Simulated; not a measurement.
**CoSiH2 (doublet): wB97M-V, B2PLYP, RPA-PBE over vertical spin and charge gaps and displaced geometries, def2-SVP**

How well do these functionals follow the top wave-function level for CoSiH2 (doublet) over vertical spin and charge gaps and displaced geometries?

Computed with an electronic-structure code, Gaussian basis. Level: def2-SVP, all electrons in the functionals, frozen cores in the correlation of double hybrids and RPA.

The runs, in order: wB97M-V, B2PLYP, RPA-PBE, at charge 0, doublet; charge 0, quartet; charge 1, singlet; charge 1, triplet; displaced geometry v1; displaced geometry v2.

29 further runs of the same task are left out: 16 that didn't finish, 13 set aside as unsound or not needed.

## 1. The geometry

The geometry is a PBE0/def2-TZVP stationary point (not a proven minimum).

4 atoms, charge 0, spin multiplicity 2.

Atoms are counted from 1 here; the program's logs count them from 0.

Bond lengths: Co1–Si2 2.189 Å, Si2–H3 1.493 Å, Si2–H4 1.493 Å. Angles: Co1–Si2–H3 126.4°, Co1–Si2–H4 126.4°, H3–Si2–H4 107.3°.

No dispersion term is added; wB97M-V holds VV10 nonlocal correlation.

The geometry shown and the zero of energy belong to the point charge 0, doublet. The yardstick, UCCSD(T), and other wave-function levels (R restricted, U unrestricted, valence and pair active spaces) come from earlier runs.

## 2. wB97M-V, charge 0, doublet

in.yaml reads:

```yaml
crystal:
  periodic: [false, false, false]
  atoms:
    - {symbol: Co, position_ang: [0.000000, 0.000000, 0.760249]}
    - {symbol: Si, position_ang: [0.000000, 0.000000, -1.429161]}
    - {symbol: H, position_ang: [0.000000, 1.202003, -2.314215]}
    - {symbol: H, position_ang: [0.000000, -1.202003, -2.314215]}
basis:
  gaussian: {orbitals: def2-SVP}
magnetization: {spin_polarized: true, initial_magnetization: 1}
hamiltonian: {xc: {name: wB97M-V}}
output: {orbitals: {seedname: orbitals}}
```

Started as:

```sh
> dft run in.yaml --threads 1 --pin off --events-out ev --progress --plain --max-ram 2393MiB
```

What it wrote, shortened:

```text
Functional definition: wB97M-V
  name "wB97M-V"
  cite "Mardirossian & Head-Gordon, J. Chem. Phys. 144, 214110 (2016) doi:10.1063/1.4952647"
  cite "Becke, J. Chem. Phys. 107, 8554 (1997) doi:10.1063/1.475007"
  cite "Vydrov & Van Voorhis, J. Chem. Phys. 133, 244103 (2010) doi:10.1063/1.3521275"
  # Of w^i u^j: cxij and so on, Table III.
[...]
  gx(w, u) = 1 - cx + cx01*u + cx10*w
  gss(w, u) = css00 + css04*u^4 + css10*w + css20*w^2 + css43*w^4*u^3
  gos(w, u) = cos00 + cos10*w + (cos20 + cos21*u)*w^2 + (cos60 + cos61*u)*w^6
[...]
      + integral(e_c_pw_mod_opposite_spin*gos(b97_w_opposite, b97_u_opposite)) + vv10(b, c)
602 factors; integrals over basis functions are off by at most 1.2e-3 eV
159 factors; integrals over basis functions are off by at most 2.2e-5 eV
[...]
mean field -45524.28295582 eV, -1672.9865411590 hartree, gradient 5.9e-6 eV, S^2 1.637302; 10 other end points of the search recorded, 0 dependent functions left out
reference -45524.28300075 eV, -1672.9865428102 hartree; 22, 21 occupied and 37, 38 virtual orbitals, 602 factors
Total energy: -45524.28300075 eV, -1672.9865428102 hartree
```

It took 2.1 min on 1 thread of Arm Neoverse V2, shared host; peak memory 0.3 GiB.

From the report: ⟨S²⟩ of the determinant 1.637 (pure doublet: 0.75). The determinant is far from a pure spin state, so its energy mixes those of several spin states (harmless only where they are near-degenerate, as at dissociation).

## 3. wB97M-V, charge 0, quartet

Changes to in.yaml since step 2:

```diff
@@ -9,3 +9,3 @@
   gaussian: {orbitals: def2-SVP}
-magnetization: {spin_polarized: true, initial_magnetization: 1}
+magnetization: {spin_polarized: true, initial_magnetization: 3}
 hamiltonian: {xc: {name: wB97M-V}}
```

Launched as before.

What it wrote, shortened:

```text
Functional definition: wB97M-V
  name "wB97M-V"
  cite "Mardirossian & Head-Gordon, J. Chem. Phys. 144, 214110 (2016) doi:10.1063/1.4952647"
  cite "Becke, J. Chem. Phys. 107, 8554 (1997) doi:10.1063/1.475007"
  cite "Vydrov & Van Voorhis, J. Chem. Phys. 133, 244103 (2010) doi:10.1063/1.3521275"
  # Of w^i u^j: cxij and so on, Table III.
[...]
  gx(w, u) = 1 - cx + cx01*u + cx10*w
  gss(w, u) = css00 + css04*u^4 + css10*w + css20*w^2 + css43*w^4*u^3
  gos(w, u) = cos00 + cos10*w + (cos20 + cos21*u)*w^2 + (cos60 + cos61*u)*w^6
[...]
      + integral(e_c_pw_mod_opposite_spin*gos(b97_w_opposite, b97_u_opposite)) + vv10(b, c)
602 factors; integrals over basis functions are off by at most 1.2e-3 eV
159 factors; integrals over basis functions are off by at most 2.2e-5 eV
[...]
mean field -45524.05472691 eV, -1672.9781539014 hartree, gradient 3.9e-6 eV, S^2 3.804326; 8 other end points of the search recorded, 0 dependent functions left out
reference -45524.05477173 eV, -1672.9781555485 hartree; 23, 20 occupied and 36, 39 virtual orbitals, 602 factors
Total energy: -45524.05477173 eV, -1672.9781555485 hartree
```

Run time: 3 min. Hardware: 1 thread of Arm Neoverse V2, shared host; peak memory 0.32 GiB.

From the report: ⟨S²⟩ of the determinant 3.804 (pure quartet: 3.75).

From charge 0, doublet: +22.0 kJ/mol.

## 4. wB97M-V, charge 1, singlet

Changes to in.yaml since step 3:

```diff
@@ -9,4 +9,5 @@
   gaussian: {orbitals: def2-SVP}
-magnetization: {spin_polarized: true, initial_magnetization: 3}
+total_charge: 1
+magnetization: {spin_polarized: true, initial_magnetization: 0}
 hamiltonian: {xc: {name: wB97M-V}}
-output: {orbitals: {seedname: orbitals}}
+output: {forces: true, orbitals: {seedname: orbitals}}
```

Same command.

What it wrote, shortened:

```text
Functional definition: wB97M-V
  name "wB97M-V"
  cite "Mardirossian & Head-Gordon, J. Chem. Phys. 144, 214110 (2016) doi:10.1063/1.4952647"
  cite "Becke, J. Chem. Phys. 107, 8554 (1997) doi:10.1063/1.475007"
  cite "Vydrov & Van Voorhis, J. Chem. Phys. 133, 244103 (2010) doi:10.1063/1.3521275"
  # Of w^i u^j: cxij and so on, Table III.
[...]
  gx(w, u) = 1 - cx + cx01*u + cx10*w
  gss(w, u) = css00 + css04*u^4 + css10*w + css20*w^2 + css43*w^4*u^3
  gos(w, u) = cos00 + cos10*w + (cos20 + cos21*u)*w^2 + (cos60 + cos61*u)*w^6
[...]
      + integral(e_c_pw_mod_opposite_spin*gos(b97_w_opposite, b97_u_opposite)) + vv10(b, c)
602 factors; integrals over basis functions are off by at most 1.2e-3 eV
159 factors; integrals over basis functions are off by at most 2.2e-5 eV
[...]
mean field -45517.10707345 eV, -1672.7228323460 hartree, gradient 2.3e-9 eV, S^2 1.002226; 7 other end points of the search recorded, 0 dependent functions left out
[...]
reference -45517.10712177 eV, -1672.7228341218 hartree; 21, 21 occupied and 38, 38 virtual orbitals, 602 factors
Total energy: -45517.10712177 eV, -1672.7228341218 hartree
Atom 0 at     0.000000     0.000000     0.760249 Å, force    -0.000000    -0.000000     0.077233 eV/Å
Atom 1 at     0.000000     0.000000    -1.429161 Å, force     0.000000     0.000000    -0.231004 eV/Å
Atom 2 at     0.000000     1.202003    -2.314215 Å, force    -0.000000    -0.136147     0.076885 eV/Å
Atom 3 at     0.000000    -1.202003    -2.314215 Å, force     0.000000     0.136147     0.076885 eV/Å
Dipole moment:    -0.000000     0.000000     0.282190 e Å
```

Wall time 2.8 min (1 thread of Arm Neoverse V2, shared host); peak memory 0.3 GiB.

From the report: ⟨S²⟩ of the determinant 1.002 (pure singlet: 0.00). The determinant is far from a pure spin state, so its energy mixes those of several spin states (harmless only where they are near-degenerate, as at dissociation).

From charge 0, doublet: +692.4 kJ/mol.

## 5. wB97M-V, charge 1, triplet

Changes to in.yaml since step 4:

```diff
@@ -10,4 +10,4 @@
 total_charge: 1
-magnetization: {spin_polarized: true, initial_magnetization: 0}
+magnetization: {spin_polarized: true, initial_magnetization: 2}
 hamiltonian: {xc: {name: wB97M-V}}
-output: {forces: true, orbitals: {seedname: orbitals}}
+output: {orbitals: {seedname: orbitals}}
```

Same command.

What it wrote, shortened:

```text
Functional definition: wB97M-V
  name "wB97M-V"
  cite "Mardirossian & Head-Gordon, J. Chem. Phys. 144, 214110 (2016) doi:10.1063/1.4952647"
  cite "Becke, J. Chem. Phys. 107, 8554 (1997) doi:10.1063/1.475007"
  cite "Vydrov & Van Voorhis, J. Chem. Phys. 133, 244103 (2010) doi:10.1063/1.3521275"
  # Of w^i u^j: cxij and so on, Table III.
[...]
  gx(w, u) = 1 - cx + cx01*u + cx10*w
  gss(w, u) = css00 + css04*u^4 + css10*w + css20*w^2 + css43*w^4*u^3
  gos(w, u) = cos00 + cos10*w + (cos20 + cos21*u)*w^2 + (cos60 + cos61*u)*w^6
[...]
      + integral(e_c_pw_mod_opposite_spin*gos(b97_w_opposite, b97_u_opposite)) + vv10(b, c)
602 factors; integrals over basis functions are off by at most 1.2e-3 eV
159 factors; integrals over basis functions are off by at most 2.2e-5 eV
[...]
mean field -45517.86675019 eV, -1672.7507499511 hartree, gradient 6.8e-6 eV, S^2 2.054312; 6 other end points of the search recorded, 0 dependent functions left out
reference -45517.86679577 eV, -1672.7507516262 hartree; 22, 20 occupied and 37, 39 virtual orbitals, 602 factors
Total energy: -45517.86679577 eV, -1672.7507516262 hartree
```

It took 91 s on 1 thread of Arm Neoverse V2, shared host; peak memory 0.29 GiB.

From the report: ⟨S²⟩ of the determinant 2.054 (pure triplet: 2.00).

From charge 0, doublet: +619.1 kJ/mol.

## 6. wB97M-V, displaced geometry v1

in.yaml reads:

```yaml
crystal:
  periodic: [false, false, false]
  atoms:
    - {symbol: Co, position_ang: [0.000359, 0.004826, 0.764647]}
    - {symbol: Si, position_ang: [-0.000474, -0.011317, -1.435916]}
    - {symbol: H, position_ang: [0.047490, 1.249996, -2.363583]}
    - {symbol: H, position_ang: [-0.055287, -1.216824, -2.333781]}
basis:
  gaussian: {orbitals: def2-SVP}
magnetization: {spin_polarized: true, initial_magnetization: 1}
hamiltonian: {xc: {name: wB97M-V}}
output: {orbitals: {seedname: orbitals}}
```

Launched as before.

What it wrote, shortened:

```text
Functional definition: wB97M-V
  name "wB97M-V"
  cite "Mardirossian & Head-Gordon, J. Chem. Phys. 144, 214110 (2016) doi:10.1063/1.4952647"
  cite "Becke, J. Chem. Phys. 107, 8554 (1997) doi:10.1063/1.475007"
  cite "Vydrov & Van Voorhis, J. Chem. Phys. 133, 244103 (2010) doi:10.1063/1.3521275"
  # Of w^i u^j: cxij and so on, Table III.
[...]
  gx(w, u) = 1 - cx + cx01*u + cx10*w
  gss(w, u) = css00 + css04*u^4 + css10*w + css20*w^2 + css43*w^4*u^3
  gos(w, u) = cos00 + cos10*w + (cos20 + cos21*u)*w^2 + (cos60 + cos61*u)*w^6
[...]
      + integral(e_c_pw_mod_opposite_spin*gos(b97_w_opposite, b97_u_opposite)) + vv10(b, c)
604 factors; integrals over basis functions are off by at most 1.1e-3 eV
159 factors; integrals over basis functions are off by at most 2.2e-5 eV
[...]
mean field -45524.23287935 eV, -1672.9847008829 hartree, gradient 4.3e-6 eV, S^2 1.643023; 10 other end points of the search recorded, 0 dependent functions left out
reference -45524.23292441 eV, -1672.9847025385 hartree; 22, 21 occupied and 37, 38 virtual orbitals, 604 factors
Total energy: -45524.23292441 eV, -1672.9847025385 hartree
```

It took 80 s on 1 thread of Arm Neoverse V2, shared host; peak memory 0.29 GiB.

From the report: ⟨S²⟩ of the determinant 1.643 (pure doublet: 0.75). The determinant is far from a pure spin state, so its energy mixes those of several spin states (harmless only where they are near-degenerate, as at dissociation).

From charge 0, doublet: +4.8 kJ/mol.

## 7. wB97M-V, displaced geometry v2

in.yaml reads:

```yaml
crystal:
  periodic: [false, false, false]
  atoms:
    - {symbol: Co, position_ang: [0.053066, -0.001471, 0.756308]}
    - {symbol: Si, position_ang: [-0.111808, 0.006903, -1.421508]}
    - {symbol: H, position_ang: [-0.035188, 1.176482, -2.314742]}
    - {symbol: H, position_ang: [0.047921, -1.282794, -2.296528]}
basis:
  gaussian: {orbitals: def2-SVP}
magnetization: {spin_polarized: true, initial_magnetization: 1}
hamiltonian: {xc: {name: wB97M-V}}
output: {orbitals: {seedname: orbitals}}
```

Same command.

What it wrote, shortened:

```text
Functional definition: wB97M-V
  name "wB97M-V"
  cite "Mardirossian & Head-Gordon, J. Chem. Phys. 144, 214110 (2016) doi:10.1063/1.4952647"
  cite "Becke, J. Chem. Phys. 107, 8554 (1997) doi:10.1063/1.475007"
  cite "Vydrov & Van Voorhis, J. Chem. Phys. 133, 244103 (2010) doi:10.1063/1.3521275"
  # Of w^i u^j: cxij and so on, Table III.
[...]
  gx(w, u) = 1 - cx + cx01*u + cx10*w
  gss(w, u) = css00 + css04*u^4 + css10*w + css20*w^2 + css43*w^4*u^3
  gos(w, u) = cos00 + cos10*w + (cos20 + cos21*u)*w^2 + (cos60 + cos61*u)*w^6
[...]
      + integral(e_c_pw_mod_opposite_spin*gos(b97_w_opposite, b97_u_opposite)) + vv10(b, c)
603 factors; integrals over basis functions are off by at most 1.1e-3 eV
159 factors; integrals over basis functions are off by at most 2.0e-5 eV
[...]
mean field -45524.23547265 eV, -1672.9847961846 hartree, gradient 9.8e-6 eV, S^2 1.638165; 10 other end points of the search recorded, 0 dependent functions left out
reference -45524.23551770 eV, -1672.9847978402 hartree; 22, 21 occupied and 37, 38 virtual orbitals, 603 factors
Total energy: -45524.23551770 eV, -1672.9847978402 hartree
```

Wall time 1.9 min (1 thread of Arm Neoverse V2, shared host); peak memory 0.3 GiB.

From the report: ⟨S²⟩ of the determinant 1.638 (pure doublet: 0.75). The determinant is far from a pure spin state, so its energy mixes those of several spin states (harmless only where they are near-degenerate, as at dissociation).

From charge 0, doublet: +4.6 kJ/mol.

## 8. B2PLYP, charge 0, doublet

in.yaml reads:

```yaml
crystal:
  periodic: [false, false, false]
  atoms:
    - {symbol: Co, position_ang: [0.000000, 0.000000, 0.760249]}
    - {symbol: Si, position_ang: [0.000000, 0.000000, -1.429161]}
    - {symbol: H, position_ang: [0.000000, 1.202003, -2.314215]}
    - {symbol: H, position_ang: [0.000000, -1.202003, -2.314215]}
basis:
  gaussian: {orbitals: def2-SVP}
magnetization: {spin_polarized: true, initial_magnetization: 1}
hamiltonian: {xc: {name: B2PLYP}}
correlation: {electrons: outside_noble_gas}
```

The command is unchanged.

What it wrote, shortened:

```text
Functional definition: B2PLYP
  name "B2PLYP"
  cite "Grimme, J. Chem. Phys. 124, 034108 (2006) doi:10.1063/1.2148954"
  cite "Becke, Phys. Rev. A 38, 3098 (1988) doi:10.1103/PhysRevA.38.3098"
  cite "Lee, Yang & Parr, Phys. Rev. B 37, 785 (1988) doi:10.1103/PhysRevB.37.785"
[...]
602 factors; integrals over basis functions are off by at most 1.2e-3 eV
[...]
mean field -45512.14488077 eV, -1672.5404751286 hartree, gradient 1.8e-6 eV, S^2 1.716734; 13 other end points of the search recorded, 0 dependent functions left out
14 core orbitals not correlated: weight in the atoms' cores, before any rotation towards them, 1.000 or more for the frozen orbitals, at most 0.000 for the correlated occupied ones
reference -45512.14501830 eV, -1672.5404801827 hartree; 8, 7 occupied and 37, 38 virtual orbitals, 602 factors
second order -10.76911930 eV of doubles, -0.00000000 eV of singles
Total energy: -45515.05268051 eV, -1672.6473347980 hartree
```

Run time: 53 s. Hardware: 1 thread of Arm Neoverse V2, shared host.

From the report: ⟨S²⟩ of the determinant 1.717 (pure doublet: 0.75). The determinant is far from a pure spin state, so its energy mixes those of several spin states (harmless only where they are near-degenerate, as at dissociation).

## 9. B2PLYP, charge 0, quartet

Changes to in.yaml since step 8:

```diff
@@ -9,3 +9,3 @@
   gaussian: {orbitals: def2-SVP}
-magnetization: {spin_polarized: true, initial_magnetization: 1}
+magnetization: {spin_polarized: true, initial_magnetization: 3}
 hamiltonian: {xc: {name: B2PLYP}}
```

Launched as before.

What it wrote, shortened:

```text
Functional definition: B2PLYP
  name "B2PLYP"
  cite "Grimme, J. Chem. Phys. 124, 034108 (2006) doi:10.1063/1.2148954"
  cite "Becke, Phys. Rev. A 38, 3098 (1988) doi:10.1103/PhysRevA.38.3098"
  cite "Lee, Yang & Parr, Phys. Rev. B 37, 785 (1988) doi:10.1103/PhysRevB.37.785"
[...]
602 factors; integrals over basis functions are off by at most 1.2e-3 eV
[...]
mean field -45511.99049655 eV, -1672.5348016130 hartree, gradient 1.7e-10 eV, S^2 3.990043; 9 other end points of the search recorded, 0 dependent functions left out
14 core orbitals not correlated: weight in the atoms' cores, before any rotation towards them, 1.000 or more for the frozen orbitals, at most 0.000 for the correlated occupied ones
reference -45511.99063405 eV, -1672.5348066661 hartree; 9, 6 occupied and 36, 39 virtual orbitals, 602 factors
second order -10.38126484 eV of doubles, -0.00000000 eV of singles
Total energy: -45514.79357555 eV, -1672.6378128665 hartree
```

It took 1.7 min on 1 thread of Arm Neoverse V2, shared host.

From the report: ⟨S²⟩ of the determinant 3.990 (pure quartet: 3.75).

From charge 0, doublet: +25.0 kJ/mol.

## 10. B2PLYP, charge 1, singlet

Changes to in.yaml since step 9:

```diff
@@ -9,3 +9,4 @@
   gaussian: {orbitals: def2-SVP}
-magnetization: {spin_polarized: true, initial_magnetization: 3}
+total_charge: 1
+magnetization: {spin_polarized: true, initial_magnetization: 0}
 hamiltonian: {xc: {name: B2PLYP}}
```

Launched as before.

What it wrote, shortened:

```text
Functional definition: B2PLYP
  name "B2PLYP"
  cite "Grimme, J. Chem. Phys. 124, 034108 (2006) doi:10.1063/1.2148954"
  cite "Becke, Phys. Rev. A 38, 3098 (1988) doi:10.1103/PhysRevA.38.3098"
  cite "Lee, Yang & Parr, Phys. Rev. B 37, 785 (1988) doi:10.1103/PhysRevB.37.785"
[...]
602 factors; integrals over basis functions are off by at most 1.2e-3 eV
[...]
mean field -45505.01258192 eV, -1672.2783679802 hartree, gradient 4.3e-9 eV, S^2 0.999863; 9 other end points of the search recorded, 0 dependent functions left out
14 core orbitals not correlated: weight in the atoms' cores, before any rotation towards them, 1.000 or more for the frozen orbitals, at most 0.000 for the correlated occupied ones
reference -45505.01271883 eV, -1672.2783730117 hartree; 7, 7 occupied and 38, 38 virtual orbitals, 602 factors
second order -10.62718583 eV of doubles, -0.00000000 eV of singles
Total energy: -45507.88205901 eV, -1672.3838193182 hartree
```

Run time: 53 s. Hardware: 1 thread of Arm Neoverse V2, shared host.

From the report: ⟨S²⟩ of the determinant 1.000 (pure singlet: 0.00). The determinant is far from a pure spin state, so its energy mixes those of several spin states (harmless only where they are near-degenerate, as at dissociation).

From charge 0, doublet: +691.9 kJ/mol.

## 11. B2PLYP, charge 1, triplet

Changes to in.yaml since step 10:

```diff
@@ -10,3 +10,3 @@
 total_charge: 1
-magnetization: {spin_polarized: true, initial_magnetization: 0}
+magnetization: {spin_polarized: true, initial_magnetization: 2}
 hamiltonian: {xc: {name: B2PLYP}}
```

Same command.

What it wrote, shortened:

```text
Functional definition: B2PLYP
  name "B2PLYP"
  cite "Grimme, J. Chem. Phys. 124, 034108 (2006) doi:10.1063/1.2148954"
  cite "Becke, Phys. Rev. A 38, 3098 (1988) doi:10.1103/PhysRevA.38.3098"
  cite "Lee, Yang & Parr, Phys. Rev. B 37, 785 (1988) doi:10.1103/PhysRevB.37.785"
[...]
602 factors; integrals over basis functions are off by at most 1.2e-3 eV
[...]
mean field -45505.89355593 eV, -1672.3107431778 hartree, gradient 2.5e-6 eV, S^2 2.089148; 7 other end points of the search recorded, 0 dependent functions left out
14 core orbitals not correlated: weight in the atoms' cores, before any rotation towards them, 1.000 or more for the frozen orbitals, at most 0.000 for the correlated occupied ones
reference -45505.89369117 eV, -1672.3107481479 hartree; 8, 6 occupied and 37, 39 virtual orbitals, 602 factors
second order -10.49908275 eV of doubles, -0.00000000 eV of singles
Total energy: -45508.72844351 eV, -1672.4149233749 hartree
```

Wall time 30 s (1 thread of Arm Neoverse V2, shared host).

From the report: ⟨S²⟩ of the determinant 2.089 (pure triplet: 2.00).

From charge 0, doublet: +610.2 kJ/mol.

## 12. B2PLYP, displaced geometry v1

in.yaml reads:

```yaml
crystal:
  periodic: [false, false, false]
  atoms:
    - {symbol: Co, position_ang: [0.000359, 0.004826, 0.764647]}
    - {symbol: Si, position_ang: [-0.000474, -0.011317, -1.435916]}
    - {symbol: H, position_ang: [0.047490, 1.249996, -2.363583]}
    - {symbol: H, position_ang: [-0.055287, -1.216824, -2.333781]}
basis:
  gaussian: {orbitals: def2-SVP}
magnetization: {spin_polarized: true, initial_magnetization: 1}
hamiltonian: {xc: {name: B2PLYP}}
correlation: {electrons: outside_noble_gas}
```

Launched as before.

What it wrote, shortened:

```text
Functional definition: B2PLYP
  name "B2PLYP"
  cite "Grimme, J. Chem. Phys. 124, 034108 (2006) doi:10.1063/1.2148954"
  cite "Becke, Phys. Rev. A 38, 3098 (1988) doi:10.1103/PhysRevA.38.3098"
  cite "Lee, Yang & Parr, Phys. Rev. B 37, 785 (1988) doi:10.1103/PhysRevB.37.785"
[...]
604 factors; integrals over basis functions are off by at most 1.1e-3 eV
[...]
mean field -45512.10266179 eV, -1672.5389236097 hartree, gradient 3.0e-6 eV, S^2 1.720142; 10 other end points of the search recorded, 0 dependent functions left out
14 core orbitals not correlated: weight in the atoms' cores, before any rotation towards them, 1.000 or more for the frozen orbitals, at most 0.000 for the correlated occupied ones
reference -45512.10280083 eV, -1672.5389287192 hartree; 8, 7 occupied and 37, 38 virtual orbitals, 604 factors
second order -10.74617349 eV of doubles, -0.00000000 eV of singles
Total energy: -45515.00426767 eV, -1672.6455556590 hartree
```

It took 44 s on 1 thread of Arm Neoverse V2, shared host.

From the report: ⟨S²⟩ of the determinant 1.720 (pure doublet: 0.75). The determinant is far from a pure spin state, so its energy mixes those of several spin states (harmless only where they are near-degenerate, as at dissociation).

From charge 0, doublet: +4.7 kJ/mol.

[end of part 1 of 2]
